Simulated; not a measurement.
**Er(OMe)3 (C₃H₉ErO₃) (quartet): reading failed and doubtful runs**

3 inputs were typed for Er(OMe)3 (C₃H₉ErO₃) (quartet). Each is run as it stands; the log then has to tell whether the result can be used.

Computed with an electronic-structure code, Gaussian basis. Level: the settings change from run to run.

1 further run of the same task is left out (it didn't finish). Runs told in other sessions of the task aren't counted.

**1. The geometry**

The structure was relaxed beforehand with PBE-D4/def2-SVP. Er takes a core potential in def2 sets; no spin-orbit term is included.

16 atoms, charge 0, spin multiplicity 4.

Atoms are counted from 1 here; the program's logs count them from 0.

Bond lengths: Er1–O2 2.019 Å, Er1–O7 2.018 Å, Er1–O12 2.019 Å, O2–C3 1.385 Å, C3–H4 1.119 Å, C3–H5 1.119 Å, C3–H6 1.118 Å, O7–C8 1.386 Å, C8–H9 1.119 Å, C8–H10 1.119 Å, C8–H11 1.119 Å, O12–C13 1.385 Å, C13–H14 1.119 Å, C13–H15 1.119 Å, C13–H16 1.118 Å. Angles: O2–Er1–O7 116.3°, O2–Er1–O12 116.5°, O7–Er1–O12 116.2°, Er1–O2–C3 175.3°, O2–C3–H4 112.4°, O2–C3–H5 112.1°, O2–C3–H6 112.3°, H4–C3–H5 106.5°, H4–C3–H6 106.7°, H5–C3–H6 106.5°, Er1–O7–C8 174.6°, O7–C8–H9 112.2°, O7–C8–H10 112.2°, O7–C8–H11 112.2°, H9–C8–H10 106.6°, H9–C8–H11 106.6°, H10–C8–H11 106.6°, Er1–O12–C13 174.8° and more.

Geometry (Å):

```
Er    0.22573   -0.35739   -0.57351
O     1.98500    0.10791    0.30087
C     3.13520    0.50514    0.96282
H     3.84499    1.05211    0.29308
H     3.70112   -0.36413    1.38213
H     2.91543    1.18607    1.82237
O    -0.76830    1.16526   -1.44955
C    -1.53067    2.21005   -1.94679
H    -1.47416    2.28232   -3.06155
H    -1.20192    3.20142   -1.54611
H    -2.61388    2.10370   -1.68756
O    -0.90703   -1.74157    0.36269
C    -1.65556   -2.63306    1.11389
H    -1.04026   -3.48114    1.50618
H    -2.48533   -3.09181    0.52009
H    -2.13035   -2.14487    2.00094
```

**2. Input 1**

The input, in.yaml:

```yaml
crystal:
  periodic: [false, false, false]
  atoms:
    - {symbol: Er, position_ang: [0.252814, -0.400281, -0.642334]}
    - {symbol: O, position_ang: [2.223205, 0.120859, 0.336979]}
    - {symbol: C, position_ang: [3.511425, 0.565753, 1.078361]}
    - {symbol: H, position_ang: [4.306384, 1.178365, 0.328253]}
    - {symbol: H, position_ang: [4.145259, -0.407827, 1.547990]}
    - {symbol: H, position_ang: [3.265277, 1.328401, 2.041048]}
    - {symbol: O, position_ang: [-0.860495, 1.305096, -1.623494]}
    - {symbol: C, position_ang: [-1.714351, 2.475252, -2.180407]}
    - {symbol: H, position_ang: [-1.651064, 2.556201, -3.428933]}
    - {symbol: H, position_ang: [-1.346154, 3.585594, -1.731638]}
    - {symbol: H, position_ang: [-2.927551, 2.356141, -1.890070]}
    - {symbol: O, position_ang: [-1.015872, -1.950556, 0.406212]}
    - {symbol: C, position_ang: [-1.854231, -2.949027, 1.247551]}
    - {symbol: H, position_ang: [-1.165095, -3.898872, 1.686925]}
    - {symbol: H, position_ang: [-2.783564, -3.462828, 0.582503]}
    - {symbol: H, position_ang: [-2.385987, -2.402259, 2.241054]}
basis:
  gaussian: {orbitals: def2-mTZVPP, fitting: {mean_field: cc-pVTZ-jkfit}}
total_charge: 1
hamiltonian: {xc: {name: B97}}
output: {forces: true}
```

Launch:

```sh
dft run in.yaml --threads 4 --pin off --events-out ev --progress --plain --max-ram 6963MiB
```

Log:

```text
Functional definition: B97
  name "B97"
  cite "Becke, J. Chem. Phys. 107, 8554 (1997) doi:10.1063/1.475007"
  parameter cx = 0.1943
  parameter cx0 = 0.8094
  parameter cx1 = 0.5073
  parameter cx2 = 0.7481
  parameter css0 = 0.1737
  parameter css1 = 2.3487
  parameter css2 = -2.4868
  parameter cos0 = 0.9454
  parameter cos1 = 0.7471
  parameter cos2 = -4.5961
  exchange = spin_sum(e_x_unif_s*poly(b97_u_x, cx0, cx1, cx2)) + cx*exact_x
  correlation = spin_sum(e_c_pw_same_spin*poly(b97_u_same, css0, css1, css2))
      + integral(e_c_pw_opposite_spin*poly(b97_u_opposite, cos0, cos1, cos2))
basis functions trapped inside cores are left out: 1
Error: <dir> the basis set cc-pVTZ-JKFIT has no functions for Er
```

Run time: 0.15 s. Hardware: 4 threads of Arm Neoverse V1, shared host.

What is wrong: Refused before any calculation. The fitting set named has no entry for an element of this molecule. Cure: leave the fitting key out, or name a set that covers all elements and suits the basis. The input also asks for charge 1 and multiplicity 1, not those of the species named; set them back first. Its coordinates are also moved off the relaxed structure.

**3. Input 2**

The input, in.yaml:

```yaml
crystal:
  periodic: [false, false, false]
  atoms:
    - {symbol: Er, position_ang: [0.426563, -0.675377, -1.083781]}
    - {symbol: O, position_ang: [3.751117, 0.203920, 0.568569]}
    - {symbol: C, position_ang: [5.924674, 0.954570, 1.819470]}
    - {symbol: H, position_ang: [7.265973, 1.988204, 0.553846]}
    - {symbol: H, position_ang: [6.994114, -0.688109, 2.611856]}
    - {symbol: H, position_ang: [5.509359, 2.241352, 3.443772]}
    - {symbol: O, position_ang: [-1.451875, 2.202030, -2.739251]}
    - {symbol: C, position_ang: [-2.892550, 4.176385, -3.678905]}
    - {symbol: H, position_ang: [-2.785769, 4.312965, -5.785488]}
    - {symbol: H, position_ang: [-2.271306, 6.049816, -2.921717]}
    - {symbol: H, position_ang: [-4.939528, 3.975414, -3.189032]}
    - {symbol: O, position_ang: [-1.714036, -3.291088, 0.685384]}
    - {symbol: C, position_ang: [-3.128563, -4.975764, 2.104938]}
    - {symbol: H, position_ang: [-1.965813, -6.578396, 2.846275]}
    - {symbol: H, position_ang: [-4.696586, -5.842678, 0.982832]}
    - {symbol: H, position_ang: [-4.025772, -4.053226, 3.781231]}
basis:
  gaussian: {orbitals: def2-SVP}
magnetization: {spin_polarized: true, initial_magnetization: 3}
hamiltonian: {xc: {name: wPBEh}}
```

Same command.

Log:

```text
Functional definition: wPBEh
  name "wPBEh"
  cite "Heyd, Scuseria & Ernzerhof, J. Chem. Phys. 118, 8207 (2003) doi:10.1063/1.1564060"
  cite "Krukau, Vydrov, Izmaylov & Scuseria, J. Chem. Phys. 125, 224106 (2006) doi:10.1063/1.2404663"
  cite "Heyd & Scuseria, J. Chem. Phys. 120, 7274 (2004) doi:10.1063/1.1668634"
  cite "Ernzerhof & Perdew, J. Chem. Phys. 109, 3313 (1998) doi:10.1063/1.476928"
  cite "Perdew, Burke & Ernzerhof, Phys. Rev. Lett. 77, 3865 (1996) doi:10.1103/PhysRevLett.77.3865"
  parent pbe
  parameter a = 0.25
  parameter omega = 0.11/bohr
  exchange = wpbe_x - a*pbe_x_sr(omega) + a*exact_x_sr(omega)
  correlation = pbe_c
basis functions trapped inside cores are left out: 1
1860 factors; integrals over basis functions are off by at most 6.1e-4 eV
140 factors; integrals over basis functions are off by at most 5.0e-5 eV
mean field evaluation 1: about -35906.6022 eV, gradient 5.6e2 eV
mean field evaluation 2: about -20822.4660 eV, gradient 2.4e3 eV
mean field evaluation 4: about -23701.5242 eV, gradient 2.2e3 eV
mean field evaluation 8: about -36860.1513 eV, gradient 1.3e2 eV
mean field evaluation 16: about -36955.2499 eV, gradient 2.6e0 eV
mean field evaluation 32: about -36955.3695 eV, gradient 3.7e0 eV
mean field evaluation 64: about -36955.5482 eV, gradient 5.8e-3 eV
Error: SIGTERM received: run cancelled behind 73 evaluations of the mean field
```

Wall time 4 min (4 threads of Arm Neoverse V1, shared host).

What is wrong: Time ran out. The coordinates are in bohr but typed as ångström. The shortest distance is 2.11 Å (C13–H16), against 1.12 Å in the relaxed molecule. Cure: take the coordinates from the file in ångström.

**4. Input 3**

The input, in.yaml:

```yaml
crystal:
  periodic: [false, false, false]
  atoms:
    - {symbol: Er, position_ang: [0.216698, -0.343098, -0.550572]}
    - {symbol: O, position_ang: [1.905604, 0.103593, 0.288839]}
    - {symbol: C, position_ang: [3.009793, 0.484931, 0.924309]}
    - {symbol: H, position_ang: [3.691186, 1.010027, 0.281359]}
    - {symbol: H, position_ang: [3.553079, -0.349566, 1.326849]}
    - {symbol: H, position_ang: [2.798809, 1.138629, 1.749470]}
    - {symbol: O, position_ang: [-0.737567, 1.118653, -1.391567]}
    - {symbol: C, position_ang: [-1.469444, 2.121645, -1.868920]}
    - {symbol: H, position_ang: [-1.415198, 2.191029, -2.939085]}
    - {symbol: H, position_ang: [-1.153846, 3.073366, -1.484261]}
    - {symbol: H, position_ang: [-2.509329, 2.019550, -1.620060]}
    - {symbol: O, position_ang: [-0.870747, -1.671905, 0.348182]}
    - {symbol: C, position_ang: [-1.589341, -2.527738, 1.069329]}
    - {symbol: H, position_ang: [-0.998653, -3.341890, 1.445936]}
    - {symbol: H, position_ang: [-2.385912, -2.968138, 0.499289]}
    - {symbol: H, position_ang: [-2.045132, -2.059079, 1.920903]}
basis:
  gaussian: {orbitals: cc-pVTZ-PP}
magnetization: {spin_polarized: true, initial_magnetization: 3}
hamiltonian: {xc: {name: wB97X}}
scf: {omitted_lower_state_checks: [starts]}
output: {forces: true}
```

The command is unchanged.

Log:

```text
Functional definition: wB97X
  name "wB97X"
  cite "Chai & Head-Gordon, J. Chem. Phys. 128, 084106 (2008) doi:10.1063/1.2834918"
  cite "Becke, J. Chem. Phys. 107, 8554 (1997) doi:10.1063/1.475007"
  parameter omega = 0.3/bohr
  parameter cx = 0.157706
  parameter cx1 = 0.726479
  parameter cx2 = 1.04760
  parameter cx3 = -5.70635
  parameter cx4 = 13.2794
  parameter css1 = -4.33879
  parameter css2 = 18.2308
  parameter css3 = -31.7430
  parameter css4 = 17.2901
  parameter cos1 = 2.37031
  parameter cos2 = -11.3995
  parameter cos3 = 6.58405
  parameter cos4 = -3.78132
  # The coefficients of nought are those of the uniform gas.
  exchange = spin_sum(e_x_unif_sr(omega)*poly(b97_u_x, 1 - cx, cx1, cx2, cx3, cx4)) + cx*exact_x_sr(omega)
      + exact_x_lr(omega)
  correlation = spin_sum(e_c_pw_same_spin*poly(b97_u_same, 1, css1, css2, css3, css4))
      + integral(e_c_pw_opposite_spin*poly(b97_u_opposite, 1, cos1, cos2, cos3, cos4))
these checks for a lower state are left out or cut short: starts
Error: <dir> the basis set cc-pVTZ-PP has no functions for Er
```

Wall time 0.1 s (4 threads of Arm Neoverse V1, shared host).

Diagnosis: Refused before any calculation. The basis set is misnamed or doesn't suit the job. Its coordinates are also moved off the relaxed structure (shortest distance 1.07 Å, against 1.12 Å), and have to be restored too. Fix: name an orbital basis set that the library holds for every element here.

**5. Summary**

```tsv
input	level	ended	cause	time
1	B97/def2-mTZVPP	refused	the fitting set named has no entry for an element of this molecule	0.15 s
2	wPBEh/def2-SVP	timeout	the coordinates are in bohr but typed as ångström	4 min
3	wB97X/cc-pVTZ-PP	refused	the basis set is misnamed or doesn't suit the job	0.1 s
```

**Reading.** 2 refused, 1 timeout. A refusal costs next to no computing time.
